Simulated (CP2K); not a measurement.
# AsH3 (SMILES [AsH3]): BLYP-D3(BJ)/DZVP-MOLOPT-SR-GTH (core potential)

What is the vertical ionisation energy of AsH3 at BLYP-D3(BJ)/DZVP-MOLOPT-SR-GTH (core potential)? 

The calculation is run with CP2K 2026.2.

1 further run of the same task is left out (set aside as unsound or not needed).

**Measured values to compare with.**

NIST CCCBDB quotes, for the gas: dipole moment 0.2 D.

The runs below are set against these values where they give the same quantity.

## Step 1: Starting point

AsH3: 4 atoms, total charge 0, spin state singlet. SMILES: `[AsH3]`. Geometry: relaxed at PBE0-D4/def2-TZVP.

Bond lengths: As1–H2 1.522 Å, As1–H3 1.522 Å, As1–H4 1.522 Å. Angles: H2–As1–H3 92.0°, H2–As1–H4 92.0°, H3–As1–H4 92.0°.

## Step 2: A single-point energy at BLYP-D3(BJ)/DZVP-MOLOPT-SR-GTH (core potential)

molecule.xyz reads:

```xyz
4

As    -0.215800     0.487600    -0.346000
H      0.349900     0.630300     1.059400
H     -1.068000    -0.705500     0.061100
H      0.933900    -0.412500    -0.774500
```

mol.inp reads:

```
&GLOBAL
  PROJECT mol
  RUN_TYPE ENERGY
  PRINT_LEVEL MEDIUM
&END GLOBAL

&FORCE_EVAL
  METHOD QS
  &DFT
    BASIS_SET_FILE_NAME BASIS_MOLOPT
    POTENTIAL_FILE_NAME GTH_POTENTIALS
    &QS
      METHOD GPW
      EPS_DEFAULT 1.0E-10
    &END QS
    &MGRID
      CUTOFF 400
      REL_CUTOFF 50
      NGRIDS 4
    &END MGRID
    &POISSON
      PERIODIC NONE
      POISSON_SOLVER MULTIPOLE
    &END POISSON
    &SCF
      SCF_GUESS ATOMIC
      EPS_SCF 1.0E-06
      MAX_SCF 50
      &OT
        MINIMIZER DIIS
        PRECONDITIONER FULL_SINGLE_INVERSE
      &END OT
      &OUTER_SCF
        EPS_SCF 1.0E-06
        MAX_SCF 10
      &END OUTER_SCF
    &END SCF
    &XC
      &XC_FUNCTIONAL BLYP
      &END XC_FUNCTIONAL
      &VDW_POTENTIAL
        POTENTIAL_TYPE PAIR_POTENTIAL
        &PAIR_POTENTIAL
          TYPE DFTD3(BJ)
          PARAMETER_FILE_NAME dftd3.dat
          REFERENCE_FUNCTIONAL BLYP
          R_CUTOFF 15
        &END PAIR_POTENTIAL
      &END VDW_POTENTIAL
    &END XC
    &PRINT
      &MOMENTS
        PERIODIC F
        REFERENCE COM
        MAX_MOMENT 1
      &END MOMENTS
      &MO_CUBES
        NLUMO 3
        NHOMO -1
        WRITE_CUBE F
      &END MO_CUBES
      &HIRSHFELD OFF
      &END HIRSHFELD
    &END PRINT
  &END DFT
  &SUBSYS
    &CELL
      ABC 9 8.3 8.8
      PERIODIC NONE
    &END CELL
    &TOPOLOGY
      COORD_FILE_NAME molecule.xyz
      COORD_FILE_FORMAT XYZ
      &CENTER_COORDINATES
      &END CENTER_COORDINATES
    &END TOPOLOGY
    &KIND As
      BASIS_SET DZVP-MOLOPT-SR-GTH-q5
      POTENTIAL GTH-BLYP-q5
    &END KIND
    &KIND H
      BASIS_SET DZVP-MOLOPT-SR-GTH-q1
      POTENTIAL GTH-BLYP-q1
    &END KIND
  &END SUBSYS
&END FORCE_EVAL
```

Command:

```
$ OMP_NUM_THREADS=1 cp2k.psmp -i mol.inp > mol.out 2>&1
```

Output:

```text
CP2K| version string:                                       CP2K version 2026.2
[...]
 GLOBAL| Method name                                                        CP2K
[...]
 GLOBAL| Run type                                                         ENERGY
[...]
 DFT| Spin restricted Kohn-Sham (RKS) calculation                            RKS
 DFT| Multiplicity                                                             1
[...]
 DFT| Charge                                                                   0
[...]
 FUNCTIONAL| BECKE88:
 FUNCTIONAL| LYP:
[...]
 QS| Method:                                                                 GPW
[...]
 QS| Density cutoff [a.u.]:                                                200.0
[...]
 QS| Relative density cutoff [a.u.]:                                        25.0
[...]
                             - Atoms:                                          4
[...]
                             - Spherical basis functions:                     28
[...]
 Number of electrons:                                                          8
[...]
     1 OT DIIS     0.80E-01    0.6     0.20798252        -6.8501593306 -6.85E+00
[...]
    33 OT DIIS     0.80E-01    0.6     0.00000059        -8.0086535363 -2.16E-11
  *** SCF run converged in    33 steps ***
[...]
  Overlap energy of the core charge distribution:               0.00000127891814
  Self energy of the core charge distribution:                -17.79367148112155
  Core Hamiltonian energy:                                      4.45034966931362
  Hartree energy:                                               7.89147458045723
  Exchange-correlation energy:                                 -2.55363116454974
  Dispersion energy:                                           -0.00317641930203
  Total energy:                                                -8.00865353628433
[...]
                     Mulliken Population Analysis
 #  Atom  Element  Kind  Atomic population                           Net charge
       1     As       1          5.384101                             -0.384101
       2     H        2          0.872093                              0.127907
       3     H        2          0.871777                              0.128223
       4     H        2          0.872029                              0.127971
 # Total charge                              8.000000                 -0.000000
[...]
  Dipole moment [Debye]
    X=  0.1356164E+00 Y= -0.3165830E+00 Z=  0.2219709E+00  Total=      0.4097410
[...]
 HOMO - LUMO gap [eV] :    7.541426
 ENERGY| Total FORCE_EVAL ( QS ) energy [hartree]             -8.008653536284335
[...]
```

Run time: 22 s. Hardware: 1 thread of Arm Neoverse V1, shared host; peak memory 0.6 GiB.

## Step 3: The doublet cation

job.inp reads:

```
&GLOBAL
 PROJECT_NAME job
 RUN_TYPE ENERGY
 PRINT_LEVEL MEDIUM
&END

&FORCE_EVAL
 METHOD Quickstep
 &DFT
  BASIS_SET_FILE_NAME BASIS_MOLOPT
  POTENTIAL_FILE_NAME GTH_POTENTIALS
  CHARGE 1
  MULTIPLICITY 2
  UNRESTRICTED_KOHN_SHAM T
  &QS
   METHOD GPW
   EPS_DEFAULT 1.0E-10
  &END
  &MGRID
   CUTOFF 400
   REL_CUTOFF 50
   NGRIDS 4
  &END
  &POISSON
   PERIODIC NONE
   POISSON_SOLVER MULTIPOLE
  &END
  &SCF
   SCF_GUESS ATOMIC
   EPS_SCF 1.0E-06
   MAX_SCF 30
   &OT
    MINIMIZER DIIS
    PRECONDITIONER FULL_ALL
   &END
   &OUTER_SCF
    EPS_SCF 1.0E-06
    MAX_SCF 10
   &END
  &END
  &XC
   &XC_FUNCTIONAL BLYP
   &END
   &VDW_POTENTIAL
    POTENTIAL_TYPE PAIR_POTENTIAL
    &PAIR_POTENTIAL
     TYPE DFTD3(BJ)
     PARAMETER_FILE_NAME dftd3.dat
     REFERENCE_FUNCTIONAL BLYP
     R_CUTOFF 15
    &END
   &END
  &END
  &PRINT
   &MOMENTS
    PERIODIC F
    REFERENCE COM
    MAX_MOMENT 1
   &END
   &MO_CUBES
    NLUMO 1
    NHOMO -1
    WRITE_CUBE F
   &END
   &HIRSHFELD OFF
   &END
  &END
 &END
 &SUBSYS
  &CELL
   ABC 9 8.3 8.8
   PERIODIC NONE
  &END
  &COORD
   UNIT bohr
   As    -0.4078029     0.9214305    -0.6538452
   H      0.6612152     1.1910944     2.0019759
   H     -2.0182275    -1.3332018     0.1154623
   H      1.7648152    -0.7795120    -1.4635929
  &END
  &TOPOLOGY
   &CENTER_COORDINATES
   &END
  &END
  &KIND As
   BASIS_SET DZVP-MOLOPT-SR-GTH-q5
   POTENTIAL GTH-BLYP-q5
  &END
  &KIND H
   BASIS_SET DZVP-MOLOPT-SR-GTH-q1
   POTENTIAL GTH-BLYP-q1
  &END
 &END
&END
```

Command:

```
$ OMP_NUM_THREADS=1 cp2k.psmp -i job.inp -o job.out
```

Output:

```text
CP2K| version string:                                       CP2K version 2026.2
[...]
 GLOBAL| Method name                                                        CP2K
[...]
 GLOBAL| Run type                                                         ENERGY
[...]
 DFT| Spin unrestricted (spin-polarized) Kohn-Sham calculation               UKS
 DFT| Multiplicity                                                             2
[...]
 DFT| Charge                                                                   1
[...]
 FUNCTIONAL| BECKE88:
 FUNCTIONAL| LYP:
[...]
 QS| Method:                                                                 GPW
[...]
 QS| Density cutoff [a.u.]:                                                200.0
[...]
 QS| Relative density cutoff [a.u.]:                                        25.0
[...]
                             - Atoms:                                          4
[...]
                             - Spherical basis functions:                     28
[...]
 Number of electrons:                                                          4
[...]
     1 OT DIIS     0.15E+00    1.2     0.17050016        -6.6220697876 -6.62E+00
[...]
     2 OT DIIS     0.15E+00    1.2     0.00000096        -7.6282900198 -4.53E-11
  *** SCF run converged in     2 steps ***
[...]
  Overlap energy of the core charge distribution:               0.00000127891803
  Self energy of the core charge distribution:                -17.79367148112155
  Core Hamiltonian energy:                                      4.11449542391090
  Hartree energy:                                               8.31529874485590
  Exchange-correlation energy:                                 -2.26123756704306
  Dispersion energy:                                           -0.00317641930141
  Total energy:                                                -7.62829001978119
[...]
                     Mulliken Population Analysis
 #  Atom  Element  Kind  Atomic population (alpha,beta) Net charge  Spin moment
       1     As       1         2.725131     1.927672     0.347197     0.797458
       2     H        2         0.425188     0.357070     0.217742     0.068119
       3     H        2         0.424725     0.357786     0.217488     0.066939
       4     H        2         0.424956     0.357472     0.217573     0.067484
 # Total charge and spin        4.000000     3.000000     1.000000     1.000000
[...]
  Dipole moment [Debye]
    X=  0.2654011E+00 Y= -0.6073854E+00 Z=  0.4313552E+00  Total=      0.7908363
[...]
 HOMO - LUMO gap [eV] :    2.433664
 ENERGY| Total FORCE_EVAL ( QS ) energy [hartree]             -7.628290019781194
[...]
```

Run time: 41 s. Hardware: 1 thread of Arm Neoverse V1, shared host; peak memory 0.76 GiB.

## Step 4: Outcome

Level: BLYP-D3(BJ)/DZVP-MOLOPT-SR-GTH (core potential).

| quantity | value |
| --- | --- |
| singlet AsH3: total energy | -8.00865 Eh |
| singlet AsH3: dipole moment | 0.41 D |
| singlet AsH3: HOMO energy | -6.56 eV |
| singlet AsH3: LUMO energy | 0.98 eV |
| singlet AsH3: HOMO–LUMO gap | 7.54 eV |
| singlet AsH3: dispersion energy | -8.34 kJ/mol |
| doublet cation: total energy | -7.62829 Eh |
| doublet cation: HOMO energy (highest over α and β) | -15.82 eV |
| doublet cation: LUMO energy (lowest over α and β) | -14.02 eV |
| doublet cation: dispersion energy | -8.34 kJ/mol |
| doublet cation: ⟨S²⟩ | 0.752 |
| vertical ionisation energy (to the doublet cation) | 10.350 eV |

What this shows: Removing an electron at fixed nuclei costs 10.35 eV (239 kcal/mol). The negative HOMO energy of the first species, 6.56 eV, lies 3.79 eV below that difference. At BLYP-D3(BJ)/DZVP-MOLOPT-SR-GTH: The measured dipole moment is 0.20 D (NIST CCCBDB); the computed value is 0.21 D (105 %) too high.
